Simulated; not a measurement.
**SnH₄+ (doublet): PBE, BLYP, r2SCAN, B97M-V, PBE0, B3LYP, wB97M-V, B2PLYP over vertical gaps between states, def2-QZVPP**

How well do these functionals follow the top wave-function level for SnH₄+ (doublet) over vertical gaps between states?

Computed with an electronic-structure code, Gaussian basis. Level: def2-QZVPP, all electrons in the functionals, frozen cores in the correlation of double hybrids and RPA.

Plan: PBE, BLYP, r2SCAN, B97M-V, PBE0, B3LYP, wB97M-V, B2PLYP, at charge 1, doublet; charge 1, quartet.

4 further runs of the same task are left out: 4 set aside as unsound or not needed.

**1. The system**

The geometry is a PBE0/def2-TZVP stationary point (not a proven minimum). No spin-orbit coupling is included. Elements past krypton take def2 core potentials.

5 atoms, charge 1, spin multiplicity 2.

Atoms are counted from 1 here; the program's logs count them from 0.

Bond lengths: Sn1–H2 1.727 Å, Sn1–H3 1.727 Å, Sn1–H4 1.727 Å, Sn1–H5 1.727 Å. Angles: H2–Sn1–H3 96.4°, H2–Sn1–H4 96.4°, H2–Sn1–H5 140.9°, H3–Sn1–H4 140.9°, H3–Sn1–H5 96.4°, H4–Sn1–H5 96.4°.

No dispersion term is added; B97M-V, wB97M-V hold VV10 nonlocal correlation. B3LYP takes the VWN-RPA correlation.

The geometry shown and the zero of energy belong to the point charge 1, doublet. The yardstick, RCCSD(T), and other wave-function levels (R restricted, U unrestricted, valence and pair active spaces) come from earlier runs.

**2. PBE, charge 1, doublet**

File in.yaml:

```yaml
crystal:
  periodic: [false, false, false]
  atoms:
    - {symbol: Sn, position_ang: [0.000000, 0.000000, 0.000000]}
    - {symbol: H, position_ang: [0.576108, 1.151605, 1.150289]}
    - {symbol: H, position_ang: [-0.582086, -1.148326, 1.150558]}
    - {symbol: H, position_ang: [-0.574264, 1.149248, -1.153563]}
    - {symbol: H, position_ang: [0.580242, -1.152528, -1.147283]}
basis:
  gaussian: {orbitals: "def2-QZVPP.json"}
total_charge: 1
magnetization: {spin_polarized: true, initial_magnetization: 1}
hamiltonian: {xc: {name: PBE}}
output: {orbitals: {seedname: orbitals}}
```

The run is started by

```bash
> dft run in.yaml --threads 1 --pin off --events-out ev --progress --plain --max-ram 2393MiB
```

Output:

```text
Functional definition: PBE
  name "PBE"
  cite "Perdew, Burke & Ernzerhof, Phys. Rev. Lett. 77, 3865 (1996) doi:10.1103/PhysRevLett.77.3865"
  parent pbe
  parameter kappa = 0.804
  parameter beta = 0.06672455060314922
  exchange = pbe_x(kappa = kappa, mu = beta*pi^2/3)
  correlation = pbe_c(beta = beta)
669 factors; their error is unknown
mean field evaluation 1: about -5884.2246 eV, gradient 9.0e0 eV
mean field evaluation 2: about -5884.7976 eV, gradient 2.7e0 eV
mean field evaluation 4: about -5884.8498 eV, gradient 1.8e-1 eV
mean field evaluation 8: about -5884.8456 eV, gradient 1.6e-2 eV
mean field evaluation 16: about -5884.8456 eV, gradient 1.6e-5 eV
mean field -5884.84560986 eV, -216.2640872709 hartree, gradient 1.5e-5 eV, S^2 0.754336; 0 other end points of the search recorded, 0 dependent functions left out
reference -5884.84565210 eV, -216.2640888232 hartree; 13, 12 occupied and 189, 190 virtual orbitals, 669 factors
Total energy: -5884.84565210 eV, -216.2640888232 hartree
```

Wall time 4.9 s (1 thread of Arm Neoverse V2, shared host).

From the report: ⟨S²⟩ of the determinant 0.754 (pure doublet: 0.75).

**3. PBE, charge 1, quartet**

in.yaml: that of step 2 with these lines changed.

```diff
@@ -11,3 +11,3 @@
 total_charge: 1
-magnetization: {spin_polarized: true, initial_magnetization: 1}
+magnetization: {spin_polarized: true, initial_magnetization: 3}
 hamiltonian: {xc: {name: PBE}}
```

The command is unchanged.

Output:

```text
Functional definition: PBE
  name "PBE"
  cite "Perdew, Burke & Ernzerhof, Phys. Rev. Lett. 77, 3865 (1996) doi:10.1103/PhysRevLett.77.3865"
  parent pbe
  parameter kappa = 0.804
  parameter beta = 0.06672455060314922
  exchange = pbe_x(kappa = kappa, mu = beta*pi^2/3)
  correlation = pbe_c(beta = beta)
669 factors; their error is unknown
mean field evaluation 1: about -5878.0375 eV, gradient 1.0e1 eV
mean field evaluation 2: about -5874.4164 eV, gradient 2.3e1 eV
mean field evaluation 4: about -5879.0052 eV, gradient 2.6e0 eV
mean field evaluation 8: about -5879.0704 eV, gradient 2.2e-1 eV
mean field evaluation 16: about -5879.0677 eV, gradient 3.0e-4 eV
mean field evaluation 32: about -5877.0742 eV, gradient 1.0e1 eV
mean field evaluation 64: about -5879.0674 eV, gradient 1.2e-1 eV
mean field -5879.06768140 eV, -216.0517523161 hartree, gradient 4.7e-5 eV, S^2 3.752873; 5 other end points of the search recorded, 0 dependent functions left out
reference -5879.06773821 eV, -216.0517544041 hartree; 14, 11 occupied and 188, 191 virtual orbitals, 669 factors
Total energy: -5879.06773821 eV, -216.0517544041 hartree
```

Wall time 24 s (1 thread of Arm Neoverse V2, shared host); peak memory 0.36 GiB.

From the report: ⟨S²⟩ of the determinant 3.753 (pure quartet: 3.75).

From charge 1, doublet: +557.5 kJ/mol.

**4. BLYP, charge 1, doublet**

in.yaml: that of step 3 with these lines changed.

```diff
@@ -11,4 +11,3 @@
 total_charge: 1
-magnetization: {spin_polarized: true, initial_magnetization: 3}
-hamiltonian: {xc: {name: PBE}}
-output: {orbitals: {seedname: orbitals}}
+magnetization: {spin_polarized: true, initial_magnetization: 1}
+hamiltonian: {xc: {name: BLYP}}
```

The command is unchanged.

Output:

```text
Functional definition: BLYP
  name "BLYP"
  cite "Becke, Phys. Rev. A 38, 3098 (1988) doi:10.1103/PhysRevA.38.3098"
  cite "Lee, Yang & Parr, Phys. Rev. B 37, 785 (1988) doi:10.1103/PhysRevB.37.785"
  parameter beta = 0.0042
  parameter a = 0.04918
  parameter b = 0.132
  parameter c = 0.2533
  parameter d = 0.349
  exchange = b88_x(beta = beta)
  correlation = lyp_c(a = a, b = b, c = c, d = d)
669 factors; their error is unknown
mean field evaluation 1: about -5882.8365 eV, gradient 9.8e0 eV
mean field evaluation 2: about -5883.5149 eV, gradient 3.2e0 eV
mean field evaluation 4: about -5883.5931 eV, gradient 1.3e-1 eV
mean field evaluation 8: about -5883.5885 eV, gradient 2.8e-2 eV
mean field evaluation 16: about -5883.5885 eV, gradient 1.5e-5 eV
mean field -5883.58849637 eV, -216.2178892019 hartree, gradient 1.4e-5 eV, S^2 0.755229; 0 other end points of the search recorded, 0 dependent functions left out
reference -5883.58880473 eV, -216.2179005342 hartree; 13, 12 occupied and 189, 190 virtual orbitals, 669 factors
Total energy: -5883.58880473 eV, -216.2179005342 hartree
```

Wall time 6.5 s (1 thread of Arm Neoverse V2, shared host).

From the report: ⟨S²⟩ of the determinant 0.755 (pure doublet: 0.75).

**5. BLYP, charge 1, quartet**

in.yaml: that of step 4 with these lines changed.

```diff
@@ -11,3 +11,3 @@
 total_charge: 1
-magnetization: {spin_polarized: true, initial_magnetization: 1}
+magnetization: {spin_polarized: true, initial_magnetization: 3}
 hamiltonian: {xc: {name: BLYP}}
```

The command is unchanged.

Output, shortened:

```text
Functional definition: BLYP
  name "BLYP"
  cite "Becke, Phys. Rev. A 38, 3098 (1988) doi:10.1103/PhysRevA.38.3098"
  cite "Lee, Yang & Parr, Phys. Rev. B 37, 785 (1988) doi:10.1103/PhysRevB.37.785"
[...]
669 factors; their error is unknown
[...]
mean field -5877.65555109 eV, -215.9998574844 hartree, gradient 5.1e-6 eV, S^2 3.753389; 5 other end points of the search recorded, 0 dependent functions left out
reference -5877.65588334 eV, -215.9998696946 hartree; 14, 11 occupied and 188, 191 virtual orbitals, 669 factors
Total energy: -5877.65588334 eV, -215.9998696946 hartree
```

Run time: 26 s. Hardware: 1 thread of Arm Neoverse V2, shared host; peak memory 0.37 GiB.

From the report: ⟨S²⟩ of the determinant 3.753 (pure quartet: 3.75).

From charge 1, doublet: +572.4 kJ/mol.

**6. r2SCAN, charge 1, doublet**

in.yaml: that of step 5 with these lines changed.

```diff
@@ -11,3 +11,3 @@
 total_charge: 1
-magnetization: {spin_polarized: true, initial_magnetization: 3}
-hamiltonian: {xc: {name: BLYP}}
+magnetization: {spin_polarized: true, initial_magnetization: 1}
+hamiltonian: {xc: {name: r2SCAN}}
```

Launched as before.

Output:

```text
Functional definition: r2SCAN
  name "r2SCAN"
  cite "Furness, Kaplan, Ning, Perdew & Sun, J. Phys. Chem. Lett. 11, 8208 (2020) doi:10.1021/acs.jpclett.0c02405"
  cite "Furness, Kaplan, Ning, Perdew & Sun, J. Phys. Chem. Lett. 11, 9248 (2020) doi:10.1021/acs.jpclett.0c03077"
  parent r2scan
  parameter k0 = 0.174
  parameter k1 = 0.065
  parameter a1 = 4.9479
  exchange = r2scan_x(k0 = k0, k1 = k1, a1 = a1)
  correlation = r2scan_c
669 factors; their error is unknown
mean field evaluation 1: about -5886.8410 eV, gradient 7.6e0 eV
mean field evaluation 2: about -5887.2082 eV, gradient 2.9e0 eV
mean field evaluation 4: about -5887.2432 eV, gradient 2.1e-1 eV
mean field evaluation 8: about -5887.2394 eV, gradient 9.6e-2 eV
mean field evaluation 16: about -5887.2394 eV, gradient 1.1e-4 eV
mean field -5887.23941620 eV, -216.3520580310 hartree, gradient 1.7e-5 eV, S^2 0.762120; 0 other end points of the search recorded, 0 dependent functions left out
reference -5887.23943013 eV, -216.3520585430 hartree; 13, 12 occupied and 189, 190 virtual orbitals, 669 factors
Total energy: -5887.23943013 eV, -216.3520585430 hartree
```

It took 11 s on 1 thread of Arm Neoverse V2, shared host; peak memory 0.25 GiB.

From the report: ⟨S²⟩ of the determinant 0.762 (pure doublet: 0.75).

**7. r2SCAN, charge 1, quartet**

in.yaml: that of step 6 with these lines changed.

```diff
@@ -11,3 +11,3 @@
 total_charge: 1
-magnetization: {spin_polarized: true, initial_magnetization: 1}
+magnetization: {spin_polarized: true, initial_magnetization: 3}
 hamiltonian: {xc: {name: r2SCAN}}
```

The command is unchanged.

Output, shortened:

```text
Functional definition: r2SCAN
  name "r2SCAN"
  cite "Furness, Kaplan, Ning, Perdew & Sun, J. Phys. Chem. Lett. 11, 8208 (2020) doi:10.1021/acs.jpclett.0c02405"
  cite "Furness, Kaplan, Ning, Perdew & Sun, J. Phys. Chem. Lett. 11, 9248 (2020) doi:10.1021/acs.jpclett.0c03077"
  parent r2scan
[...]
669 factors; their error is unknown
[...]
mean field -5881.53777616 eV, -216.1425266244 hartree, gradient 4.0e-6 eV, S^2 3.754641; 5 other end points of the search recorded, 0 dependent functions left out
reference -5881.53779549 eV, -216.1425273346 hartree; 14, 11 occupied and 188, 191 virtual orbitals, 669 factors
Total energy: -5881.53779549 eV, -216.1425273346 hartree
```

Wall time 50 s (1 thread of Arm Neoverse V2, shared host); peak memory 0.42 GiB.

From the report: ⟨S²⟩ of the determinant 3.755 (pure quartet: 3.75).

From charge 1, doublet: +550.1 kJ/mol.

**8. B97M-V, charge 1, doublet**

in.yaml: that of step 7 with these lines changed.

```diff
@@ -11,3 +11,3 @@
 total_charge: 1
-magnetization: {spin_polarized: true, initial_magnetization: 3}
-hamiltonian: {xc: {name: r2SCAN}}
+magnetization: {spin_polarized: true, initial_magnetization: 1}
+hamiltonian: {xc: {name: B97M-V}}
```

Same command.

Output, shortened:

```text
Functional definition: B97M-V
  name "B97M-V"
  cite "Mardirossian & Head-Gordon, J. Chem. Phys. 142, 074111 (2015) doi:10.1063/1.4907719"
  cite "Becke, J. Chem. Phys. 107, 8554 (1997) doi:10.1063/1.475007"
  cite "Vydrov & Van Voorhis, J. Chem. Phys. 133, 244103 (2010) doi:10.1063/1.3521275"
  # Of w^i u^j: cxij and so on, Table III.
[...]
  gx(w, u) = cx00 + cx01*u + cx02*u^2 + (cx10 + cx11*u)*w
  gss(w, u) = css00 + css02*u^2 + css10*w + (css32*w^3 + css42*w^4)*u^2
  gos(w, u) = cos00 + cos01*u + cos03*u^3 + cos10*w + cos32*w^3*u^2
[...]
      + integral(e_c_pw_mod_opposite_spin*gos(b97_w_opposite, b97_u_opposite)) + vv10(b, c)
669 factors; their error is unknown
[...]
mean field -5885.20407084 eV, -216.2772604686 hartree, gradient 3.0e-5 eV, S^2 0.754384; 0 other end points of the search recorded, 0 dependent functions left out
reference -5885.20413068 eV, -216.2772626680 hartree; 13, 12 occupied and 189, 190 virtual orbitals, 669 factors
Total energy: -5885.20413068 eV, -216.2772626680 hartree
```

It took 19 s on 1 thread of Arm Neoverse V2, shared host; peak memory 0.31 GiB.

From the report: ⟨S²⟩ of the determinant 0.754 (pure doublet: 0.75).

**9. B97M-V, charge 1, quartet**

in.yaml: that of step 8 with these lines changed.

```diff
@@ -11,3 +11,3 @@
 total_charge: 1
-magnetization: {spin_polarized: true, initial_magnetization: 1}
+magnetization: {spin_polarized: true, initial_magnetization: 3}
 hamiltonian: {xc: {name: B97M-V}}
```

The command is unchanged.

Output, shortened:

```text
Functional definition: B97M-V
  name "B97M-V"
  cite "Mardirossian & Head-Gordon, J. Chem. Phys. 142, 074111 (2015) doi:10.1063/1.4907719"
  cite "Becke, J. Chem. Phys. 107, 8554 (1997) doi:10.1063/1.475007"
  cite "Vydrov & Van Voorhis, J. Chem. Phys. 133, 244103 (2010) doi:10.1063/1.3521275"
  # Of w^i u^j: cxij and so on, Table III.
[...]
  gx(w, u) = cx00 + cx01*u + cx02*u^2 + (cx10 + cx11*u)*w
  gss(w, u) = css00 + css02*u^2 + css10*w + (css32*w^3 + css42*w^4)*u^2
  gos(w, u) = cos00 + cos01*u + cos03*u^3 + cos10*w + cos32*w^3*u^2
[...]
      + integral(e_c_pw_mod_opposite_spin*gos(b97_w_opposite, b97_u_opposite)) + vv10(b, c)
669 factors; their error is unknown
[...]
mean field -5878.98818879 eV, -216.0488310168 hartree, gradient 2.0e-5 eV, S^2 3.752853; 6 other end points of the search recorded, 0 dependent functions left out
reference -5878.98827207 eV, -216.0488340774 hartree; 14, 11 occupied and 188, 191 virtual orbitals, 669 factors
Total energy: -5878.98827207 eV, -216.0488340774 hartree
```

Wall time 77 s (1 thread of Arm Neoverse V2, shared host); peak memory 0.49 GiB.

From the report: ⟨S²⟩ of the determinant 3.753 (pure quartet: 3.75).

From charge 1, doublet: +599.7 kJ/mol.

(Continued in part 2 of 2.)
